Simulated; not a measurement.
# In2SbAs: one candidate of a structure search

The task: take a trial cell of In2SbAs to zero force and stress.

Method: DFT PBE, scalar-relativistic, plane waves, PAW.

### 1 Starting point

Symmetry: P-4m2, No. 115, tetragonal system. The conventional cell has a = 4.203 Å, b = 4.203 Å, c = 5.944 Å, α = 90.00°, β = 90.00°, γ = 90.00°. Around In (site symmetry 2mm) lie 2 Sb at 2.57 Å and 2 As at 2.57 Å. Sb (site symmetry -4m2) has 4 In at 2.57 Å as nearest neighbours. As (site symmetry -4m2) is surrounded by 4 In at 2.57 Å.

Structure file:

```cif
data_structure
_symmetry_space_group_name_H-M 'P 1'
_symmetry_Int_Tables_number 1
_cell_length_a 4.2027
_cell_length_b 4.2027
_cell_length_c 5.9436
_cell_angle_alpha 90.000
_cell_angle_beta 90.000
_cell_angle_gamma 90.000
_cell_volume 104.98
loop_
_atom_site_label
_atom_site_type_symbol
_atom_site_fract_x
_atom_site_fract_y
_atom_site_fract_z
_atom_site_occupancy
In1 In 0.50000 0.00000 0.75000 1
In2 In 0.00000 0.50000 0.25000 1
Sb1 Sb 0.00000 0.00000 0.50000 1
As1 As 0.50000 0.50000 0.00000 1
```

The start is an ordering of an alloy on its end members' structure types: elements ordered on the sites of the InSb type, As/Sb on Sb (P-4m2, No. 115).

### 2 A first look at the guess

File input.yaml:

```yaml
crystal:
  lattice:
    - [4.2027357, 0.0, 0.0]
    - [0.0, 4.2027357, 0.0]
    - [0.0, 0.0, 5.94356582]
  atoms:
    - { symbol: In, position: [0.5, 0.0, 0.75] }
    - { symbol: In, position: [0.0, 0.5, 0.25] }
    - { symbol: Sb, position: [0.0, 0.0, 0.5] }
    - { symbol: As, position: [0.5, 0.5, 0.0] }
basis:
  ecutwfc: 420
kpoints:
  mp_grid: { grid: [4, 4, 4] }
hamiltonian:
  xc: pbe
scf:
  occupations: { method: gaussian, width: 0.1 }
  lower_state_search: "off"
output:
  forces: true
  stress: true
  eigenvalues: true
```

Launch:

```sh
> dft run input.yaml --threads 1 --pin off --max-ram 2560MiB --backend cpu --events-out ev --progress --plain --runs-dir out
```

Output, shortened:

```text
[...]
SCF converged after 7 iterations
Free energy (F): -22535.551706 eV
[...]
E sigma→0 (E₀):  -22535.551696 eV
Entropy (-TS):   -0.000022 eV (-0.005 meV/atom)
Fermi energy:    10.143337 eV
[...]
--- Forces (eV/Å), atoms counted from 1 ---
  atom   1  In     0.00000000     0.00000000     1.72847225
  atom   2  In     0.00000000     0.00000000    -1.72847225
  atom   3  Sb     0.00000000     0.00000000     0.00000000
  atom   4  As     0.00000000     0.00000000     0.00000000
[...]
--- Stress (GPa, compression-positive) ---
       17.672837       0.000000      -0.000000
        0.000000      17.672837       0.000000
       -0.000000       0.000000      16.553434
  P = ⅓ Tr σ = 17.2997 GPa (172.997 kbar)
--- Band table (eV; the first three rows and the last of 18) ---
[...]
```

Wall time 3.1 s (1 thread of Intel Xeon 6975P-C (Granite Rapids), shared host); peak memory 0.41 GiB.

From the probe: pressure 17.3 GPa, largest force 1.73 eV/Å, gap on this mesh 0.44 eV. A guess like this is first relaxed loosely on the coarse mesh.

### 3 Rough relaxation on the coarse mesh

Changes to input.yaml since step 2:

```diff
@@ -23 +23,6 @@
   eigenvalues: true
+relax:
+  adjacent_minimum: "off"
+  f_tol: 0.04
+  max_steps: 70
+  cell: { stress_tol: 0.4 }
```

Launch:

```sh
> dft run input.yaml --threads 1 --pin off --max-ram 2560MiB --backend cpu --events-out ev --progress --plain --runs-dir out
```

Output:

```text
Warning: RAYON_NUM_THREADS=1 ignored (pool sized by the plan → 1); use --threads N
Engine: dft, x86_64-unknown-linux-gnu
Pseudopotentials: kind: paw
Pseudopotential: In, paw, valence charge 13, recommended cutoff 420 eV (normal), In.paw
Pseudopotential: Sb, paw, valence charge 15, recommended cutoff 420 eV (normal), Sb.paw
Pseudopotential: As, paw, valence charge 15, recommended cutoff 420 eV (normal), As.paw
Functional definition: PBE
  parameter kappa = 0.804
  parameter beta = 0.06672455060314922
  exchange = pbe_x(kappa = kappa, mu = beta*pi^2/3)
  correlation = pbe_c(beta = beta)
Crystal: 4 atoms, lattice volume = 104.981 Å³
Basis set: ecut = 420 eV, 1999 PW (Γ), exchange–correlation on 60×60×80 points (8 copies of the dense FFT grid, shifted against one another)
Bands: 34, of which v1, the nominal top of the filled ones, is band 28 counted from 1 (27 counted from 0)
Symmetry: 8 space group operations
Space group: P-4m2 (ITA 115), of the structure as read, at distance tolerance 4.7e-5 Å
k-points: 18 of 64 (time reversal used)
Non-local potential: In, projectors of the file, l = 0: 2, l = 1: 2, l = 2: 2, l = 3: 2
Non-local potential: Sb, projectors of the file, l = 0: 2, l = 1: 2, l = 2: 2, l = 3: 2
Non-local potential: As, projectors of the file, l = 0: 2, l = 1: 2, l = 2: 3, l = 3: 1
PAW form: soft (Blöchl's): semilocal exchange-correlation on the pseudo side does not see the compensation charge
PAW one-centre angular grid: In, 590 points (default); XC on 64 Gauss nodes
PAW one-centre angular grid: Sb, 590 points (default); XC on 64 Gauss nodes
PAW one-centre angular grid: As, 590 points (default); XC on 64 Gauss nodes
Initial density: superposition of atomic densities (neutral atoms: chi_scale 0, normalization atom), corrected by the library's trained network
Initial wavefunctions: pseudopotential atomic-orbital guess
Functional: x = pbe(κ = 0.804, μ = 0.2195149727645171), c = pbe(β = 0.06672455060314922)
SCF iter   1: F=—  HF=-22535.553907 eV  |F-HF|=—  |Δ(HF+E_count)|=         —  Δρ=1.58e-3  dr2=3.69e-3  ethr=1.77e-3  ⟨swp⟩=6.7  Hψ=2782  notcnv=0
preconditioner: auto → Resta (q_TF=auto, 2.457 Å⁻¹)  ε∞=3.3  [insulator: Δε(μ)=0.421 eV  Ē_g=14.378 eV  σ=0.100 eV  W_gap=1.00  n_scr=28 (ndim 8)  ℏωp=21.7 eV  f_vac=0.058  D(μ)=0.01/eV (n_scr^D=0)  ε∞_Penn≈3.3]
SCF iter   2: F=—  HF=-22535.551802 eV  |F-HF|=—  |Δ(HF+E_count)|=   2.10e-3  Δρ=7.53e-4  dr2=7.78e-4  ethr=6.58e-6  ⟨swp⟩=2.0  Hψ=1169  notcnv=0
SCF iter   3: F=—  HF=-22535.551693 eV  |F-HF|=—  |Δ(HF+E_count)|=   1.09e-4  Δρ=2.46e-4  dr2=6.95e-5  ethr=1.39e-6  ⟨swp⟩=2.0  Hψ=996  notcnv=0
SCF iter   4: F=—  HF=-22535.551700 eV  |F-HF|=—  |Δ(HF+E_count)|=   6.26e-6  Δρ=1.04e-4  dr2=1.27e-5  ethr=1.24e-7  ⟨swp⟩=2.0  Hψ=959  notcnv=0
SCF iter   5: F=—  HF=-22535.551706 eV  |F-HF|=—  |Δ(HF+E_count)|=   5.90e-6  Δρ=2.02e-5  dr2=6.44e-7  ethr=2.27e-8  ⟨swp⟩=2.0  Hψ=997  notcnv=0
SCF iter   6: F=—  HF=-22535.551706 eV  |F-HF|=—  |Δ(HF+E_count)|=   6.09e-7  Δρ=9.73e-6  dr2=1.28e-7  ethr=1.79e-10  ⟨swp⟩=9.4  Hψ=3015  notcnv=0
SCF iter   7: F=-22535.551706 eV  HF=-22535.551706 eV  |F-HF|=1.39e-8  |Δ(HF+E_count)|=   5.64e-8  Δρ=3.63e-6  dr2=1.87e-8  ethr=1.79e-10  ⟨swp⟩=5.3  Hψ=2240  notcnv=0
SCF 1 converged in 7 iterations: F = -22535.551706 eV  dr2 = 1.87e-8
relax step   1: F+E_penalty+E_count = -22535.55170631 eV  Δ(F+E_penalty+E_count) = +0.000e0 eV  max|allowed force component| = 1.728e0 eV/Å  Δτ_max = 0.0000 Å  P = +17.300 GPa  Ω = 104.981 Å³  (7 SCF iters, dr2 threshold 1.00e-7 eV, accepted)
Crystal: 4 atoms, lattice volume = 120.657 Å³
Basis set: ecut = 420 eV, 2397 PW (Γ), exchange–correlation on 60×60×80 points (8 copies of the dense FFT grid, shifted against one another)
Initial density: handed on by an earlier stage of this run
Initial wavefunctions: those handed on with the density
iter 1 solved again at ethr=1.21e-4 eV; its pass at ethr=3.10e-3 eV (dr2=6.79e-2 eV) is discarded
SCF iter   1: F=—  HF=-22536.714350 eV  |F-HF|=—  |Δ(HF+E_count)|=         —  Δρ=9.34e-3  dr2=6.67e-2  ethr=1.21e-4  ⟨swp⟩=2.0  Hψ=3720  notcnv=0
preconditioner: auto → Resta (q_TF=auto, 2.401 Å⁻¹)  ε∞=3.2  [insulator: Δε(μ)=0.262 eV  Ē_g=13.790 eV  σ=0.100 eV  W_gap=0.56  n_scr=28 (ndim 8)  ℏωp=20.3 eV  f_vac=0.123  D(μ)=0.44/eV (n_scr^D=0)  ε∞_Penn≈3.2]
SCF iter   2: F=—  HF=-22536.705318 eV  |F-HF|=—  |Δ(HF+E_count)|=   9.03e-3  Δρ=4.40e-3  dr2=1.79e-2  ethr=1.19e-4  ⟨swp⟩=2.0  Hψ=789  notcnv=0
SCF iter   3: F=—  HF=-22536.708878 eV  |F-HF|=—  |Δ(HF+E_count)|=   3.56e-3  Δρ=1.01e-3  dr2=1.81e-3  ethr=3.19e-5  ⟨swp⟩=2.9  Hψ=1117  notcnv=0
SCF iter   4: F=—  HF=-22536.710409 eV  |F-HF|=—  |Δ(HF+E_count)|=   1.53e-3  Δρ=2.91e-4  dr2=1.90e-4  ethr=3.23e-6  ⟨swp⟩=2.0  Hψ=1118  notcnv=0
SCF iter   5: F=—  HF=-22536.710484 eV  |F-HF|=—  |Δ(HF+E_count)|=   7.49e-5  Δρ=1.68e-4  dr2=4.32e-5  ethr=3.39e-7  ⟨swp⟩=2.0  Hψ=1118  notcnv=0
SCF iter   6: F=—  HF=-22536.710570 eV  |F-HF|=—  |Δ(HF+E_count)|=   8.67e-5  Δρ=4.33e-5  dr2=2.54e-6  ethr=7.71e-8  ⟨swp⟩=2.0  Hψ=1118  notcnv=0
SCF iter   7: F=-22536.710576 eV  HF=-22536.710576 eV  |F-HF|=3.18e-7  |Δ(HF+E_count)|=   5.46e-6  Δρ=9.25e-6  dr2=1.35e-7  ethr=7.14e-10  ⟨swp⟩=7.8  Hψ=2850  notcnv=0
SCF 2 converged in 7 iterations: F = -22536.710576 eV  dr2 = 1.35e-7
relax step   2: F+E_penalty+E_count = -22536.71057622 eV  Δ(F+E_penalty+E_count) = -1.159e0 eV  max|allowed force component| = 3.077e-1 eV/Å  Δτ_max = 0.1314 Å  P = +4.759 GPa  Ω = 120.657 Å³  energy of the carried Pulay correction = -4.085e-3 eV  (7 SCF iters, dr2 threshold 4.00e-7 eV, accepted)
Crystal: 4 atoms, lattice volume = 131.059 Å³
Basis set: ecut = 420 eV, 2517 PW (Γ), exchange–correlation on 60×60×80 points (8 copies of the dense FFT grid, shifted against one another)
iter 1 solved again at ethr=3.66e-5 eV; its pass at ethr=3.10e-3 eV (dr2=2.05e-2 eV) is discarded
SCF iter   1: F=—  HF=-22536.860288 eV  |F-HF|=—  |Δ(HF+E_count)|=         —  Δρ=4.55e-3  dr2=2.01e-2  ethr=3.66e-5  ⟨swp⟩=1.2  Hψ=3673  notcnv=0
preconditioner: auto → Resta (q_TF=auto, 2.368 Å⁻¹)  ε∞=3.1  [insulator: Δε(μ)=0.240 eV  Ē_g=13.447 eV  σ=0.100 eV  W_gap=0.65  n_scr=28 (ndim 8)  ℏωp=19.5 eV  f_vac=0.131  D(μ)=0.49/eV (n_scr^D=0)  ε∞_Penn≈3.1]
SCF iter   2: F=—  HF=-22536.857155 eV  |F-HF|=—  |Δ(HF+E_count)|=   3.13e-3  Δρ=2.30e-3  dr2=6.41e-3  ethr=3.59e-5  ⟨swp⟩=2.1  Hψ=1103  notcnv=0
SCF iter   3: F=—  HF=-22536.857406 eV  |F-HF|=—  |Δ(HF+E_count)|=   2.51e-4  Δρ=4.47e-4  dr2=4.27e-4  ethr=1.14e-5  ⟨swp⟩=2.0  Hψ=1115  notcnv=0
SCF iter   4: F=—  HF=-22536.857554 eV  |F-HF|=—  |Δ(HF+E_count)|=   1.49e-4  Δρ=1.81e-4  dr2=7.46e-5  ethr=7.62e-7  ⟨swp⟩=2.0  Hψ=1114  notcnv=0
SCF iter   5: F=—  HF=-22536.857607 eV  |F-HF|=—  |Δ(HF+E_count)|=   5.28e-5  Δρ=8.76e-5  dr2=1.42e-5  ethr=1.33e-7  ⟨swp⟩=2.0  Hψ=1118  notcnv=0
SCF iter   6: F=—  HF=-22536.857636 eV  |F-HF|=—  |Δ(HF+E_count)|=   2.88e-5  Δρ=2.07e-5  dr2=8.73e-7  ethr=2.54e-8  ⟨swp⟩=2.0  Hψ=1099  notcnv=0
SCF iter   7: F=-22536.857638 eV  HF=-22536.857637 eV  |F-HF|=1.22e-7  |Δ(HF+E_count)|=   1.54e-6  Δρ=5.81e-6  dr2=5.33e-8  ethr=7.14e-10  ⟨swp⟩=8.0  Hψ=2846  notcnv=0
SCF 3 converged in 7 iterations: F = -22536.857638 eV  dr2 = 5.33e-8
relax step   3: F+E_penalty+E_count = -22536.85763760 eV  Δ(F+E_penalty+E_count) = -1.471e-1 eV  max|allowed force component| = 4.019e-1 eV/Å  Δτ_max = 0.0713 Å  P = +0.460 GPa  Ω = 131.059 Å³  energy of the carried Pulay correction = -6.499e-3 eV  (7 SCF iters, dr2 threshold 4.00e-7 eV, accepted)
Crystal: 4 atoms, lattice volume = 131.686 Å³
Basis set: ecut = 420 eV, 2549 PW (Γ), exchange–correlation on 60×60×80 points (8 copies of the dense FFT grid, shifted against one another)
iter 1 solved again at ethr=3.72e-6 eV; its pass at ethr=3.10e-3 eV (dr2=2.08e-3 eV) is discarded
SCF iter   1: F=—  HF=-22536.876041 eV  |F-HF|=—  |Δ(HF+E_count)|=         —  Δρ=1.74e-3  dr2=2.00e-3  ethr=3.72e-6  ⟨swp⟩=2.4  Hψ=3348  notcnv=0
preconditioner: auto → Resta (q_TF=auto, 2.366 Å⁻¹)  ε∞=3.1  [insulator: Δε(μ)=0.214 eV  Ē_g=13.418 eV  σ=0.100 eV  W_gap=0.64  n_scr=28 (ndim 8)  ℏωp=19.4 eV  f_vac=0.119  D(μ)=0.49/eV (n_scr^D=0)  ε∞_Penn≈3.1]
SCF iter   2: F=—  HF=-22536.875453 eV  |F-HF|=—  |Δ(HF+E_count)|=   5.88e-4  Δρ=7.93e-4  dr2=5.22e-4  ethr=3.57e-6  ⟨swp⟩=2.0  Hψ=759  notcnv=0
SCF iter   3: F=—  HF=-22536.875357 eV  |F-HF|=—  |Δ(HF+E_count)|=   9.61e-5  Δρ=1.43e-4  dr2=3.38e-5  ethr=9.32e-7  ⟨swp⟩=2.3  Hψ=860  notcnv=0
SCF iter   4: F=—  HF=-22536.875354 eV  |F-HF|=—  |Δ(HF+E_count)|=   2.87e-6  Δρ=3.34e-5  dr2=1.78e-6  ethr=6.04e-8  ⟨swp⟩=2.0  Hψ=1117  notcnv=0
SCF iter   5: F=—  HF=-22536.875355 eV  |F-HF|=—  |Δ(HF+E_count)|=   9.65e-7  Δρ=1.66e-5  dr2=5.71e-7  ethr=7.14e-10  ⟨swp⟩=7.4  Hψ=3061  notcnv=0
SCF iter   6: F=-22536.875356 eV  HF=-22536.875356 eV  |F-HF|=8.95e-8  |Δ(HF+E_count)|=   4.48e-7  Δρ=6.40e-6  dr2=9.15e-8  ethr=7.14e-10  ⟨swp⟩=6.0  Hψ=2571  notcnv=0
SCF 4 converged in 6 iterations: F = -22536.875356 eV  dr2 = 9.15e-8
relax step   4: F+E_penalty+E_count = -22536.87535583 eV  Δ(F+E_penalty+E_count) = -1.772e-2 eV  max|allowed force component| = 8.536e-2 eV/Å  Δτ_max = 0.0313 Å  P = +0.159 GPa  Ω = 131.686 Å³  energy of the carried Pulay correction = -6.638e-3 eV  (6 SCF iters, dr2 threshold 4.00e-7 eV, accepted)
Crystal: 4 atoms, lattice volume = 132.054 Å³
Basis set: ecut = 420 eV, 2581 PW (Γ), exchange–correlation on 60×60×80 points (8 copies of the dense FFT grid, shifted against one another)
iter 1 solved again at ethr=3.15e-7 eV; its pass at ethr=3.10e-3 eV (dr2=1.77e-4 eV) is discarded
SCF iter   1: F=—  HF=-22536.876342 eV  |F-HF|=—  |Δ(HF+E_count)|=         —  Δρ=4.69e-4  dr2=1.49e-4  ethr=3.15e-7  ⟨swp⟩=3.1  Hψ=3154  notcnv=0
preconditioner: auto → Resta (q_TF=auto, 2.365 Å⁻¹)  ε∞=3.1  [insulator: Δε(μ)=0.199 eV  Ē_g=13.404 eV  σ=0.100 eV  W_gap=0.63  n_scr=28 (ndim 8)  ℏωp=19.4 eV  f_vac=0.118  D(μ)=0.50/eV (n_scr^D=0)  ε∞_Penn≈3.1]
SCF iter   2: F=—  HF=-22536.876291 eV  |F-HF|=—  |Δ(HF+E_count)|=   5.12e-5  Δρ=2.13e-4  dr2=3.89e-5  ethr=2.66e-7  ⟨swp⟩=2.0  Hψ=762  notcnv=0
SCF iter   3: F=—  HF=-22536.876286 eV  |F-HF|=—  |Δ(HF+E_count)|=   4.95e-6  Δρ=4.13e-5  dr2=3.11e-6  ethr=6.95e-8  ⟨swp⟩=2.6  Hψ=1136  notcnv=0
SCF iter   4: F=-22536.876287 eV  HF=-22536.876287 eV  |F-HF|=1.50e-7  |Δ(HF+E_count)|=   1.06e-6  Δρ=1.17e-5  dr2=3.31e-7  ethr=7.14e-10  ⟨swp⟩=5.1  Hψ=3091  notcnv=0
SCF 5 converged in 4 iterations: F = -22536.876287 eV  dr2 = 3.31e-7
relax step   5: F+E_penalty+E_count = -22536.87628684 eV  Δ(F+E_penalty+E_count) = -9.310e-4 eV  max|allowed force component| = 2.351e-3 eV/Å  Δτ_max = 0.0083 Å  P = +0.020 GPa  Ω = 132.054 Å³  energy of the carried Pulay correction = -6.719e-3 eV  (4 SCF iters, dr2 threshold 4.00e-7 eV, accepted)
Basis set: ecut = 420 eV, 2581 PW (Γ), exchange–correlation on 64×64×90 points (8 copies of the dense FFT grid, shifted against one another)
Initial wavefunctions: pseudopotential atomic-orbital guess (no wavefunctions were taken with the density)
iter 1 solved again at ethr=4.49e-7 eV; its pass at ethr=3.10e-3 eV (dr2=2.52e-4 eV) is discarded
SCF iter   1: F=—  HF=-22536.883815 eV  |F-HF|=—  |Δ(HF+E_count)|=         —  Δρ=2.02e-4  dr2=8.07e-6  ethr=4.49e-7  ⟨swp⟩=3.0  Hψ=4081  notcnv=0
preconditioner: auto → Resta (q_TF=auto, 2.365 Å⁻¹)  ε∞=3.1  [insulator: Δε(μ)=0.200 eV  Ē_g=13.403 eV  σ=0.100 eV  W_gap=0.63  n_scr=28 (ndim 8)  ℏωp=19.4 eV  f_vac=0.118  D(μ)=0.50/eV (n_scr^D=0)  ε∞_Penn≈3.1]
SCF iter   2: F=—  HF=-22536.883958 eV  |F-HF|=—  |Δ(HF+E_count)|=   1.43e-4  Δρ=1.01e-4  dr2=1.75e-6  ethr=1.44e-8  ⟨swp⟩=2.0  Hψ=1117  notcnv=0
SCF iter   3: F=—  HF=-22536.883998 eV  |F-HF|=—  |Δ(HF+E_count)|=   4.02e-5  Δρ=2.93e-5  dr2=1.81e-7  ethr=3.13e-9  ⟨swp⟩=3.0  Hψ=1126  notcnv=0
SCF iter   4: F=—  HF=-22536.884001 eV  |F-HF|=—  |Δ(HF+E_count)|=   3.35e-6  Δρ=3.22e-6  dr2=1.19e-8  ethr=3.24e-10  ⟨swp⟩=2.0  Hψ=1118  notcnv=0
SCF iter   5: F=—  HF=-22536.884001 eV  |F-HF|=—  |Δ(HF+E_count)|=   1.74e-8  Δρ=1.16e-6  dr2=2.67e-9  ethr=4.57e-12  ⟨swp⟩=5.9  Hψ=2507  notcnv=0
SCF iter   6: F=-22536.884001 eV  HF=-22536.884001 eV  |F-HF|=4.37e-10  |Δ(HF+E_count)|=   8.49e-9  Δρ=2.79e-7  dr2=2.33e-10  ethr=4.57e-12  ⟨swp⟩=4.3  Hψ=1787  notcnv=0
SCF 6 converged in 6 iterations: F = -22536.884001 eV  dr2 = 2.33e-10
relax step   6: F+E_penalty+E_count = -22536.88400112 eV  Δ(F+E_penalty+E_count) = -7.714e-3 eV  max|allowed force component| = 2.540e-3 eV/Å  Δτ_max = 0.0000 Å  P = +0.090 GPa  Ω = 132.054 Å³  stress off target by 1.08e-1 GPa  SCF on the basis re-selected at this cell (its energy is not comparable with the rows above)  (6 SCF iters)
basis re-selected at this cell: Δ(F+E_penalty+E_count) = -7.714e-3 eV, ΔP = +0.070 GPa vs the last step (what re-selecting the basis moved, of the pressure what is left beyond the Pulay correction that the steps carried, after the strain that the cell walked since its last selection, with what the two solves' SCF thresholds leave and, on support functions, any second-order correction that the steps lacked; it is no measure of the basis error at this ecutwfc). The dense FFT grid was sized anew with the basis: this SCF ran on 32×32×45 points, the steps before it on 30×30×40, so part of this shift can come from that change (see relax.cell in the input reference). This SCF's stress stands 1.08e-1 GPa from its target on what of the cell is left free (relax.cell.stress_tol is 4.00e-1 GPa) and its largest allowed force component is 2.54e-3 eV/Å (relax.f_tol is 4.00e-2 eV/Å): within both
SCF converged after 6 iterations
Free energy (F): -22536.884001 eV
Harris-Foulkes:  -22536.884001 eV  (|F-HF|=4.37e-10)
Internal energy: -22536.881489 eV  (E = F + TS)
E sigma→0 (E₀):  -22536.882745 eV
Entropy (-TS):   -0.002512 eV (-0.628 meV/atom)
Fermi energy:    6.793574 eV
--- Per-component energies (eV) ---
  E_band       = -614.759149
  E_kinetic    = 794.488037
  E_local      = -6684.642173  (includes V_loc(G=0)·N_el)
  E_nonlocal   = 426.483582
  E_hartree    = 3046.536578
  E_xc         = -646.803491
  E_vxc        = -372.173949  (∫ρ·V_xc dr)
  E_paw        = -14721.909279  (= ΣΔE_a)
  E_vpaw       = -871.988124  (= ΣTr[D̂ρ^β])
  E_aug_tail   = 0.000057  (compensation charges beyond the density's cutoff)
  E_ewald      = -4751.034800
  E_smearing   = -0.002512  (= −TS)
  E_closure    = 0.000000  (closes the sum)
  Σ components = -22536.884001   (vs F -22536.884001, Δ=0.00e0)
--- Forces (eV/Å), atoms counted from 1 ---
  atom   1  In    -0.00000000     0.00000000     0.00253960
  atom   2  In    -0.00000000     0.00000000    -0.00253960
  atom   3  Sb     0.00000000    -0.00000000    -0.00000000
  atom   4  As     0.00000000    -0.00000000    -0.00000000
  max |Σ_I F_I| component: 1.09e-16 eV/Å
--- Stress (GPa, compression-positive) ---
        0.107790      -0.000000      -0.000000
       -0.000000       0.107790      -0.000000
       -0.000000      -0.000000       0.053290
  P = ⅓ Tr σ = 0.0896 GPa (0.896 kbar)
--- Band table (eV; the first three rows and the last of 18) ---
  k-point 0: bands = ["-28.3608", "-28.3552", "-28.3552", "-28.3547", "-28.3496", "-21.5535", "-21.5535", "-21.5460", "-21.5377", "-21.5221", "-7.7497", "-7.6590", "-7.6590", "-7.6479", "-7.6090", "-7.6090", "-7.6025", "-7.5815", "-7.5700", "-7.5568", "-4.2900", "-2.2274", "1.2108", "4.5645", "4.5645", "6.0425", "6.7617", "6.7617", "6.7684", "8.2864", "8.3576", "10.1212", "10.1471", "10.1471"]
  k-point 1: bands = ["-28.3608", "-28.3552", "-28.3552", "-28.3548", "-28.3496", "-21.5535", "-21.5535", "-21.5460", "-21.5377", "-21.5221", "-7.7388", "-7.6609", "-7.6529", "-7.6529", "-7.6156", "-7.6156", "-7.6000", "-7.5837", "-7.5689", "-7.5579", "-4.1635", "-2.5518", "1.7960", "4.7052", "4.7529", "4.7529", "6.3002", "6.3002", "7.8633", "8.4468", "8.7540", "9.6186", "10.8362", "10.8362"]
  k-point 2: bands = ["-28.3608", "-28.3552", "-28.3552", "-28.3547", "-28.3496", "-21.5535", "-21.5535", "-21.5460", "-21.5377", "-21.5221", "-7.7222", "-7.6797", "-7.6428", "-7.6428", "-7.6261", "-7.6261", "-7.5956", "-7.5878", "-7.5676", "-7.5592", "-3.9887", "-2.8908", "2.8576", "3.3939", "5.0900", "5.0900", "5.7464", "5.7464", "8.3395", "8.6234", "9.0559", "9.6061", "12.0528", "12.0528"]
  k-point 17: bands = ["-28.3605", "-28.3554", "-28.3554", "-28.3548", "-28.3494", "-21.5541", "-21.5541", "-21.5445", "-21.5345", "-21.5230", "-7.7554", "-7.7172", "-7.6436", "-7.6099", "-7.6099", "-7.6091", "-7.5772", "-7.5772", "-7.5767", "-7.5767", "-3.1339", "-1.6425", "1.2313", "1.2313", "4.1224", "4.1224", "4.2231", "4.2295", "10.3084", "10.3084", "10.7635", "11.0577", "11.1405", "11.3674"]
--- Relaxed structure (5 steps of the walk, 5 accepted, 1 SCFs on fresh bases) ---
  F+E_penalty+E_count = -22536.88400112 eV   max|allowed force component| = 2.540e-3 eV/Å   (the final SCF, on the basis selected at the relaxed cell)
  cell:  # Å, volume = 132.0538 Å³
    - [4.561965042008744, -2.7452936308175557e-33, 4.5468925760415765e-33]
    - [-2.7452936308175557e-33, 4.561965042008744, 0.0]
    - [6.430277141189835e-33, 0.0, 6.345223378529788]
  atoms:
    - { symbol: In, position: [0.5, -6.503944868577337e-67, 0.7667649697360679] }
    - { symbol: In, position: [-7.36074117906581e-34, 0.5, 0.23323503026393194] }
    - { symbol: Sb, position: [-1.1255919390555889e-33, -6.588873714519077e-83, 0.49999999999999994] }
    - { symbol: As, position: [0.5, 0.5, 2.918657803265998e-19] }
```

Run time: 22 s. Hardware: 1 thread of Intel Xeon 6975P-C (Granite Rapids), shared host; peak memory 0.45 GiB.

The steps of the relaxation:

```csv
step,energy from step 1 (eV/cell),largest force component (eV/Å),pressure (GPa),volume (Å³)
1,0.0000,1.7285,17.30,104.98
2,-1.1589,0.3077,4.76,120.66
3,-1.3059,0.4019,0.46,131.06
4,-1.3237,0.0854,0.16,131.69
5,-1.3246,0.0024,0.02,132.05
6,-1.3323,0.0025,0.09,132.05
```

Step 1 is the start. Step 6 repeats the geometry before it on a plane-wave basis chosen anew for that cell, so its energy need not be comparable with the rows above.

|  | before | after | change |
| --- | --- | --- | --- |
| a (Å) | 4.203 | 4.562 | +8.5 % |
| b (Å) | 4.203 | 4.562 | +8.5 % |
| c (Å) | 5.944 | 6.345 | +6.8 % |
| volume (Å³/atom) | 26.25 | 33.01 | +25.8 % |
| shortest distance (Å) | 2.574 | 2.719 | +5.6 % |
| space group (0.01 Å) | P-4m2 | P-4m2 | same |

The run keeps the 8 symmetry operations of the start, so it could not have lowered the symmetry.

(Part 1 of 2 ends here.)
